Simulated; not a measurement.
# CHGaP (doublet): wave-function methods side by side, cc-pVDZ, part 2 of 2

Gaussian basis; cc-pVDZ, core rule «outside noble gas», up to 20 orbitals frozen. The steps go on from the part before.

**7. CCSDT(Q) on ROHF**

File in.yaml:

```yaml
crystal:
  periodic: [false, false, false]
  atoms:
    - {symbol: C, position_ang: [0.000005, -0.095166, 1.192383]}
    - {symbol: Ga, position_ang: [-0.000032, -0.032570, -0.652744]}
    - {symbol: P, position_ang: [-0.000006, -0.039110, -2.780979]}
    - {symbol: H, position_ang: [0.000033, 0.166847, 2.241340]}
basis:
  gaussian: {orbitals: cc-pVDZ}
magnetization: {spin_polarized: false, initial_magnetization: 1}
correlation: {method: ccsdt_q, electrons: outside_noble_gas}
```

The run is started by

```
dft run in.yaml --threads 1 --pin off --events-out ev --progress --plain --max-ram 2393MiB
```

Log (excerpt; [...] marks lines left out):

```text
Functional definition: HF
  name "HF"
  cite "Fock, Z. Phys. 61, 126 (1930) doi:10.1007/BF01340294"
  parent pbe
[...]
1217 factors; integrals over basis functions are off by at most 2.2e-7 eV
[...]
mean field -62646.38179409 eV, -2302.2120676900 hartree, gradient 8.5e-6 eV, S^2 0.750000; 23 other end points of the search recorded, 0 dependent functions left out
[...]
determinant -62646.38179409 eV, -2302.2120676900 hartree, with singles and doubles -62654.57077235 eV, -2302.5130070906 hartree
determinant -62646.25257224 eV, -2302.2073188746 hartree, with singles and doubles -62654.47335338 eV, -2302.5094270092 hartree
determinant -62645.97368758 eV, -2302.1970700525 hartree, with singles and doubles -62653.71715599 eV, -2302.4816372679 hartree
determinant -62645.94709581 eV, -2302.1960928230 hartree, with singles and doubles -62654.94256781 eV, -2302.5266703216 hartree
[...]
determinant -62645.92088498 eV, -2302.1951295929 hartree, with singles and doubles -62655.30669389 eV, -2302.5400517081 hartree
determinant -62644.92165580 eV, -2302.1584085978 hartree, with singles and doubles -62654.71568144 eV, -2302.5183324013 hartree
unrestricted determinant -62648.35892886 eV, -2302.2847260527 hartree, S^2 1.7737
20 core orbitals not correlated: weight in the atoms' cores, before any rotation towards them, 0.989 or more for the frozen orbitals, at most 0.006 for the correlated occupied ones
reference -62645.94709581 eV, -2302.1960928230 hartree; 7, 6 occupied and 37, 38 virtual orbitals, 1217 factors
second order -7.62944445 eV of doubles, -0.06901384 eV of singles
cycle   1  -9.36863389 eV  change    2.4e-6 eV  update   9.5e-2
[...]
cycle  45  -9.94383628 eV  change    2.1e-7 eV  update   1.2e-6
perturbative correction -0.16375590 eV, -0.0060179183 hartree
WARN: these amplitudes may be one of several solutions (largest doubles amplitude 0.44, level shift 0.85 eV)
Total energy: -62656.05468799 eV, -2302.5675399844 hartree
```

It took 7.2 min on 1 thread of Arm Neoverse V1, shared host; peak memory 0.99 GiB.

From the report: correlation -10.1076 eV; T1 0.149; largest double amplitude 0.44. The report flags that the cluster equations may have other roots.

**8. CCSDT(Q) on UHF**

in.yaml, as its differences from that of step 7:

```diff
@@ -9,3 +9,3 @@
   gaussian: {orbitals: cc-pVDZ}
-magnetization: {spin_polarized: false, initial_magnetization: 1}
+magnetization: {spin_polarized: true, initial_magnetization: 1}
 correlation: {method: ccsdt_q, electrons: outside_noble_gas}
```

Launched as before.

Log (excerpt; [...] marks lines left out):

```text
Functional definition: HF
  name "HF"
  cite "Fock, Z. Phys. 61, 126 (1930) doi:10.1007/BF01340294"
  parent pbe
[...]
1217 factors; integrals over basis functions are off by at most 2.2e-7 eV
[...]
mean field -62648.35892886 eV, -2302.2847260527 hartree, gradient 5.5e-9 eV, S^2 1.773678; 31 other end points of the search recorded, 0 dependent functions left out
determinant -62648.35892886 eV, -2302.2847260527 hartree, with singles and doubles -62655.53071397 eV, -2302.5482842942 hartree
determinant -62648.35030559 eV, -2302.2844091535 hartree, with singles and doubles -62655.51879225 eV, -2302.5478461791 hartree
determinant -62647.78672425 eV, -2302.2636979210 hartree, with singles and doubles -62655.21110164 eV, -2302.5365387578 hartree
determinant -62647.76913970 eV, -2302.2630517010 hartree, with singles and doubles -62655.19031153 eV, -2302.5357747353 hartree
[...]
determinant -62647.78672425 eV, -2302.2636979210 hartree, with singles and doubles -62655.25577941 eV, -2302.5381806356 hartree
determinant -62647.76913970 eV, -2302.2630517010 hartree, with singles and doubles -62655.23488915 eV, -2302.5374129325 hartree
determinant -62645.60897009 eV, -2302.1836669320 hartree, with singles and doubles -62654.78019085 eV, -2302.5207030786 hartree
20 core orbitals not correlated: weight in the atoms' cores, before any rotation towards them, 0.986 or more for the frozen orbitals, at most 0.010 for the correlated occupied ones
reference -62648.35892886 eV, -2302.2847260527 hartree; 7, 6 occupied and 37, 38 virtual orbitals, 1217 factors
second order -6.06648445 eV of doubles, -0.00000000 eV of singles
cycle   1  -6.78468443 eV  change   -7.2e-1 eV  update   1.1e-1
[...]
cycle  59  -7.59009659 eV  change   -1.7e-8 eV  update   6.4e-7
perturbative correction -0.05287613 eV, -0.0019431620 hartree
Total energy: -62656.00190158 eV, -2302.5656001197 hartree
```

Run time: 8.1 min. Hardware: 1 thread of Arm Neoverse V1, shared host; peak memory 0.82 GiB.

From the report: ⟨S²⟩ of the determinant 1.774 (pure doublet: 0.75); correlation -7.6430 eV; T1 0.052; largest double amplitude 0.15. The determinant of CCSDT(Q) (⟨S²⟩ 1.77) is far from a pure spin state, so its energy mixes those of several spin states; high orders of coupled cluster remove much of that, low ones don't.

**9. CASSCF and MRCISD+Q, 9 electrons in 9 orbitals**

in.yaml, as its differences from that of step 8:

```diff
@@ -9,3 +9,3 @@
   gaussian: {orbitals: cc-pVDZ}
-magnetization: {spin_polarized: true, initial_magnetization: 1}
-correlation: {method: ccsdt_q, electrons: outside_noble_gas}
+magnetization: {spin_polarized: false, initial_magnetization: 1}
+correlation: {method: fic_mrcisd_q, electrons: outside_noble_gas, active_space: {window: {electrons: 9, orbitals: 9}}}
```

Launched as before.

Log (excerpt; [...] marks lines left out):

```text
Functional definition: HF
  name "HF"
  cite "Fock, Z. Phys. 61, 126 (1930) doi:10.1007/BF01340294"
  parent pbe
[...]
693 factors; integrals over basis functions are off by at most 6.7e-4 eV
[...]
mean field -62646.38160732 eV, -2302.2120608266 hartree, gradient 2.0e-6 eV, S^2 0.750000; 25 other end points of the search recorded, 0 dependent functions left out
reference -62646.38160732 eV, -2302.2120608266 hartree; 27, 26 occupied and 37, 38 virtual orbitals, 693 factors
state -62649.59151319 eV, -2302.3300226913 hartree
contracted CI cycle   1: correlation 0.00000000 eV, 0.0000000000 hartree, residual 1.86e1 eV
contracted CI cycle   2: correlation -5.55421556 eV, -0.2041136572 hartree, residual 3.25e0 eV
contracted CI cycle   3: correlation -5.73907929 eV, -0.2109072738 hartree, residual 7.10e-1 eV
contracted CI cycle   4: correlation -5.74792815 eV, -0.2112324636 hartree, residual 2.04e-1 eV
contracted CI cycle   5: correlation -5.74863751 eV, -0.2112585321 hartree, residual 6.02e-2 eV
contracted CI cycle   6: correlation -5.74869930 eV, -0.2112608028 hartree, residual 1.72e-2 eV
contracted CI cycle   7: correlation -5.74870432 eV, -0.2112609870 hartree, residual 4.81e-3 eV
contracted CI cycle   8: correlation -5.74870470 eV, -0.2112610009 hartree, residual 1.38e-3 eV
state -62649.59151319 eV, -2302.3300226913 hartree; corrected -62655.97013979 eV, -2302.5644328954 hartree
Total energy: -62655.97013979 eV, -2302.5644328954 hartree
```

It took 53 s on 1 thread of Arm Neoverse V1, shared host; peak memory 0.49 GiB.

From the report: 15,876 determinants; active occupations 1.98, 1.96, 1.89, 1.45, 1.03, 0.54, 0.07, 0.05, 0.03.

**10. CASSCF and NEVPT2, 9 electrons in 9 orbitals**

in.yaml, as its differences from that of step 9:

```diff
@@ -10,2 +10,2 @@
 magnetization: {spin_polarized: false, initial_magnetization: 1}
-correlation: {method: fic_mrcisd_q, electrons: outside_noble_gas, active_space: {window: {electrons: 9, orbitals: 9}}}
+correlation: {method: sc_nevpt2, electrons: outside_noble_gas, active_space: {window: {electrons: 9, orbitals: 9}}}
```

Same command.

Log (excerpt; [...] marks lines left out):

```text
Functional definition: HF
  name "HF"
  cite "Fock, Z. Phys. 61, 126 (1930) doi:10.1007/BF01340294"
  parent pbe
[...]
693 factors; integrals over basis functions are off by at most 6.7e-4 eV
[...]
mean field -62646.38160732 eV, -2302.2120608266 hartree, gradient 2.0e-6 eV, S^2 0.750000; 25 other end points of the search recorded, 0 dependent functions left out
reference -62646.38160732 eV, -2302.2120608266 hartree; 27, 26 occupied and 37, 38 virtual orbitals, 693 factors
state -62649.59151319 eV, -2302.3300226913 hartree
state -62649.59151319 eV, -2302.3300226913 hartree; corrected -62654.85123255 eV, -2302.5233138126 hartree
Total energy: -62654.85123255 eV, -2302.5233138126 hartree
```

Run time: 46 s. Hardware: 1 thread of Arm Neoverse V1, shared host.

From the report: 15,876 determinants; active occupations 1.98, 1.96, 1.89, 1.45, 1.03, 0.54, 0.07, 0.05, 0.03.

**11. The ladder**

No level here is safe as a reference; RCCSDT(Q) serves as a yardstick only. Rows without a time are mean-field rows or come out of runs for another level: lower rungs of the coupled-cluster runs, CASSCF and MRCISD of the multireference runs, or the Hartree-Fock search.

Differences are taken before rounding.

```tsv
method	energy from the lowest ROHF (meV)	from RCCSDT(Q) (meV)	time
UHF	-1977.1	+7696.0	
RMP2	-7263.7	+2409.3	
UMP2	-8043.6	+1629.5	
RCCSD	-8933.9	+739.2	
UCCSD	-9159.7	+513.4	
RCCSD(T)	-9463.2	+209.9	91 s
UCCSD(T)	-9467.8	+205.3	1.7 min
BCCD(T)	-9460.2	+212.9	96 s
RCCSDT	-9509.3	+163.8	
UCCSDT	-9567.4	+105.7	
RCCSDT(Q)	-9673.1	0	7.2 min
UCCSDT(Q)	-9620.3	+52.8	8.1 min
CASSCF frontier	-3209.9	+6463.2	
NEVPT2 frontier	-8469.6	+1203.5	46 s
MRCISD frontier	-8958.6	+714.5	
MRCISD+Q frontier	-9588.5	+84.5	53 s
```

Among the levels timed on like hardware and quicker than the yardstick, those that no quicker one beats, quickest first: NEVPT2 frontier (46 s, +1203.5 meV); MRCISD+Q frontier (53 s, +84.5 meV).

Not comparable, so not listed: CISD as a restricted active space (open shells left free, so some higher excitations enter) (they don't share determinant, frozen orbitals or solution with the rows shown, or repeat one).

Left out of the table: ROHF (another determinant or state than the rows shown).

The program flags RCCSD(T), BCCD(T), RCCSDT(Q) as in doubt (see the logs), so the zero of the table is itself unsure.

With the free atoms at the same levels and basis (separate runs), the atomisation energy is 7.606 eV at RCCSDT(Q), 7.422 eV at RCCSD(T), 7.422 eV at UCCSD(T).

**12. What came out**

The summary covers parts 1 to 2.

```
                        quantity        value
   RCCSDT(Q) from the ROHF energy   -9.6731 eV
             RMP2 from RCCSDT(Q)  +2409.3 meV
             UMP2 from RCCSDT(Q)  +1629.5 meV
            RCCSD from RCCSDT(Q)   +739.2 meV
         RCCSD(T) from RCCSDT(Q)   +209.9 meV
         UCCSD(T) from RCCSDT(Q)   +205.3 meV
        UCCSDT(Q) from RCCSDT(Q)    +52.8 meV
  NEVPT2 frontier from RCCSDT(Q)  +1203.5 meV
MRCISD+Q frontier from RCCSDT(Q)    +84.5 meV
                   T1 diagnostic        0.184
```

What this shows: RCCSD(T) lands +209.9 meV from the yardstick (2.2 % of the correlation energy). Coupled cluster took another determinant than the lowest Hartree-Fock one. Warnings: spin contamination; coupled cluster took another determinant than the lowest; large T1 diagnostic.
